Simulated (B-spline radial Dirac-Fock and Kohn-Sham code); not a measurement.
# Inner shells of Pu²⁷⁺

What does theory give for the Pu²⁷⁺ ion? The session works out its X-ray form factor and Compton profile and the binding energy of each subshell.

Program: B-spline radial Dirac-Fock and Kohn-Sham code, version 2. Model: a free atom or ion on a radial basis; each step names its model. All values are calculated, but those marked as tabulated.

## 1. The atom as given

Pu²⁷⁺, [Kr] 4d10 4f14 5s2 5p5.

* nuclear charge: 94
* electrons: 67
* mass number: 244
* nuclear rms radius: 5.8948 fm

Outer shells as boxes (Hund's rule, for the drawing alone; heavy ions are jj-coupled, and the calculation averages over the configuration):

```
[Kr] core
4d [↑↓][↑↓][↑↓][↑↓][↑↓]
4f [↑↓][↑↓][↑↓][↑↓][↑↓][↑↓][↑↓]
5s [↑↓]
5p [↑↓][↑↓][↑ ]
```

## 2. Form factor and Compton profile

Model: Dirac-Fock average of configuration, finite nucleus; form factor of the spherical density, Waller-Hartree incoherent function, impulse-approximation Compton profiles.

The run's settings:

```ini
task = scatter
Z = 94
charge = 27
configuration = 1s2 2s2 2p6 3s2 3p6 3d10 4s2 4p6 4d10 4f14 5s2 5p5
mass_number = 244
rms_radius = 5.8948  # fm
s = [0.0, 0.04, 0.05, 0.06, 0.08, 0.09, 0.11, 0.14, 0.17, 0.21, 0.26, 0.31, 0.38, 0.47, 0.57, 0.7, 0.86, 1.05, 1.29, 1.58, 1.94, 2.37, 2.9]  # 1/A
pz = [0, 0.1, 0.2, 0.3, 0.4, 0.5, 0.6, 0.8, 1.0, 1.2, 1.4, 1.6, 1.8, 2.0, 2.5, 3.0, 4.0, 5.0, 7.0, 10.0, 15.0, 20.0, 30.0, 40.0, 60.0, 100.0]  # a.u.
photon_energy = [1000, 2000, 5000, 8047.8, 10000, 20000, 200000, 1000000]  # eV
```

Main fields of the result record, rounded:

```text
status: converged
form_factor [e]: [67.0, 66.909, 66.858, 66.796, 66.637, 66.542, 66.318, 65.901, 65.392, 64.577, 63.354, 61.932, 59.663, 56.398, 52.514, 47.406, 41.483, 35.367, 29.157, 23.552, 18.815, 15.426, 12.957]
incoherent: [3.4353e-11, 0.079123, 0.12343, 0.1774, 0.31383, 0.39602, 0.58748, 0.93943, 1.3636, 2.0292, 2.9963, 4.0797, 5.7275, 7.96, 10.471, 13.66, 17.36, 21.303, 25.562, 29.972, 34.799, 39.892, 45.057]
compton_total [1/a.u.]: [3.6634, 3.6623, 3.6589, 3.6534, 3.6456, 3.6355, 3.6232, 3.5917, 3.5511, 3.5015, 3.4435, 3.3777, 3.3052, 3.2274, 3.0204, 2.8154, 2.4744, 2.2211, 1.7418, 1.0895, 0.55282, 0.31674, 0.12789, 0.062133, 0.02063, 0.004956]
shells: ["1s1/2", "2s1/2", "2p1/2", "2p3/2", "3s1/2", "3p1/2", "3p3/2", "3d3/2", "3d5/2", "4s1/2", "4p1/2", "4p3/2", "4d3/2", "4d5/2", "4f5/2", "4f7/2", "5s1/2", "5p1/2", "5p3/2"]
occupation: [2.0, 2.0, 2.0, 4.0, 2.0, 2.0, 4.0, 4.0, 6.0, 2.0, 2.0, 4.0, 4.0, 6.0, 6.0, 8.0, 2.0, 1.6667, 3.3333]
mean_momentum [a.u.]: [116.08, 41.23, 53.389, 42.399, 20.391, 24.242, 20.953, 25.171, 24.191, 10.99, 12.365, 11.038, 12.448, 12.055, 13.302, 13.111, 6.1418, 6.6933, 6.1843]
r2 [bohr^2]: 7.7279
r_inverse [1/bohr]: 791.19
r1 [bohr]: 18.081
coherent [b]: [2969.9, 2921.7, 2625.3, 2209.4, 1945.1, 1023.8, 30.618, 1.5234]
incoherent_cross_section [b]: [0.10587, 0.41139, 2.1885, 4.5428, 6.0627, 12.428, 24.065, 13.909]
radial_jk:
  5p: {"j0": [1.0, 0.99435, 0.99118, 0.98732, 0.97754, 0.97165, 0.95789, 0.93253, 0.90184, 0.85346, 0.78281, 0.7035, 0.58372, 0.42689, 0.26653, 0.10389, -0.0082446, -0.035023, 0.0082772, 0.051643, 0.040307, 0.0047802, -0.0028027], "j2": [0.0, 0.0022594, 0.0035236, 0.0050624, 0.0089476, 0.011284, 0.016717, 0.026659, 0.038554, 0.056996, 0.083187, 0.11142, 0.15131, 0.19706, 0.2325, 0.24588, 0.21343, 0.13421, 0.038442, -0.010052, 0.0051524, 0.029176, 0.02024], "r2": 0.4806, "r4": 0.31671, "r6": 0.26281}
```

The scattering functions against s = sin θ / λ:

```
s (1/Å)  f (e)  f / N    S(s)
      0  67.00  1.000       0
 0.0500  66.86  0.998  0.1234
 0.0800  66.64  0.995  0.3138
  0.110  66.32  0.990  0.5875
  0.170  65.39  0.976   1.364
  0.260  63.35  0.946   2.996
  0.380  59.66  0.890   5.727
  0.570  52.51  0.784   10.47
  0.860  41.48  0.619   17.36
   1.29  29.16  0.435   25.56
   1.94  18.81  0.281   34.80
   2.90  12.96  0.193   45.06
```

## 3. Binding energies

Model: Dirac-Fock average of configuration, Delta-SCF, finite nucleus, first-order Breit with its frequency dependence, self-energy and vacuum polarisation.

The run's settings:

```ini
task = binding
```

Main fields of the result record, rounded:

```text
status: converged
shells: ["K", "L1", "L2", "L3", "M1", "M2", "M3", "M4", "M5", "N1", "N2", "N3", "N4", "N5", "N6", "N7", "O1", "O2,3"]
total_energy_parts [Ha]: [-29362.5303, 45.2742116, -4.75130067, -1.11625391, 37.2175749, -9.06327107]
koopmans [eV]: [123418.0, 24020.4, 23181.0, 18913.7, 6718.39, 6337.28, 5336.39, 4739.6, 4540.25, 2285.08, 2110.14, 1839.94, 1561.04, 1510.9, 1146.76, 1133.42, 999.498, 869.527]
dirac_coulomb [eV]: [123326.0, 23970.6, 23125.2, 18864.4, 6694.97, 6312.29, 5314.77, 4714.4, 4516.14, 2278.8, 2103.69, "-", 1555.6, 1505.87, 1140.89, 1127.79, 998.782, 868.92]
gaunt [eV]: [-573.497, -70.7206, -118.693, -74.4735, -14.4364, -24.0251, -14.6775, -10.9478, -7.79812, -3.6761, -6.03124, "-", -2.15803, -1.38735, -0.335114, 0.0227215, -1.13045, -1.26053]
retardation [eV]: [42.045, 6.67111, 11.6119, 11.7417, 1.47565, 2.37776, 2.388, 1.21397, 1.16981, 0.418789, 0.639323, "-", 0.252231, 0.24491, -0.000401253, 0.00027086, 0.135044, 0.192039]
breit_frequency [eV]: [13.6298, -1.11437, -0.497181, 6.15824, -0.29985, -0.508483, 1.32181, -0.0985655, 0.0431416, -0.0905753, -0.162326, "-", -0.0404253, -0.00127929, -0.0299271, -0.0233175, -0.0288795, 0.0521261]
self_energy [eV]: [-372.668, -61.8333, -6.05778, -5.71057, -14.5607, -1.80644, -1.53218, 0.90694, 0.403797, -3.9435, -0.416547, "-", 0.273748, 0.148195, 0.247108, 0.196819, -1.1643, -0.0987321]
vacuum_polarisation [eV]: [95.9734, 15.3985, 1.94871, -0.453557, 3.62217, 0.507004, -0.141787, -0.160843, -0.14947, 0.987798, 0.130092, "-", -0.0515587, -0.048351, -0.039235, -0.0381552, 0.292521, 0.000439034]
binding [eV]: [122531.0, 23859.0, 23013.6, 18801.7, 6670.77, 6288.84, 5302.12, 4705.31, 4509.81, 2272.5, 2097.85, "-", 1553.88, 1504.82, 1140.74, 1127.95, 996.886, 867.806]
mean_radius [bohr]: [0.0132266, 0.0546662, 0.0441858, 0.0546462, 0.142212, 0.133543, 0.152195, 0.131268, 0.136755, 0.30735, 0.305569, 0.34007, 0.33507, 0.345313, 0.328908, 0.333788, 0.605936, 0.67405]
```

total_energy_parts: Dirac-Coulomb, Gaunt, retardation, frequency dependence, self-energy, vacuum polarisation. Blank entries are hole states that did not converge, or in which two open shells of one symmetry are about equally filled, where the average of configuration falls too low.

Each level as Koopmans' value plus corrections (eV):

```
level        -ε  relaxation    Breit      QED   binding
    K  123418.1      -92.10  -517.82  -276.69  122531.5
   L1   24020.4      -49.85   -65.16   -46.43   23859.0
   L2   23181.0      -55.72  -107.58    -4.11   23013.6
   L3   18913.7      -49.33   -56.57    -6.16   18801.7
   M1    6718.4      -23.42   -13.26   -10.94    6670.8
   M2    6337.3      -24.98   -22.16    -1.30    6288.8
   M3    5336.4      -21.63   -10.97    -1.67    5302.1
   M4    4739.6      -25.20    -9.83     0.75    4705.3
   M5    4540.2      -24.10    -6.59     0.25    4509.8
   N1    2285.1       -6.28    -3.35    -2.96    2272.5
   N2    2110.1       -6.46    -5.55    -0.29    2097.8
   N4    1561.0       -5.44    -1.95     0.22    1553.9
   N5    1510.9       -5.03    -1.14     0.10    1504.8
   N6    1146.8       -5.86    -0.37     0.21    1140.7
   N7    1133.4       -5.63     0.00     0.16    1128.0
   O1     999.5       -0.72    -1.02    -0.87     996.9
 O2,3     869.5       -0.61    -1.02    -0.10     867.8
```

## 4. Summary of results

| quantity | value |
| --- | --- |
| rms radius of the electron cloud | 0.340 bohr |
| form factor halves at | 1.1 1/Å |
| Compton profile at zero | 3.663 1/a.u. |
| deepest level listed, K (1s) | 122531.5 eV |
| least bound, O2,3 (5p) | 867.8 eV |
| ionisation energy, NIST (theoretical) | 850.000 eV |

f falls from 67 to half of that at s = 1.1 1/Å. Incoherent scattering outweighs coherent from 1000 keV on, among the energies asked. The K (1s) level lies 92.1 eV under Koopmans' value by relaxation alone; Breit gives -517.82 and QED -276.69 eV. NIST's ionisation energy differs by -17.81 eV from the least binding energy, within its stated uncertainty. The Hartree-Fock and Dirac-Fock values hold no electron correlation.
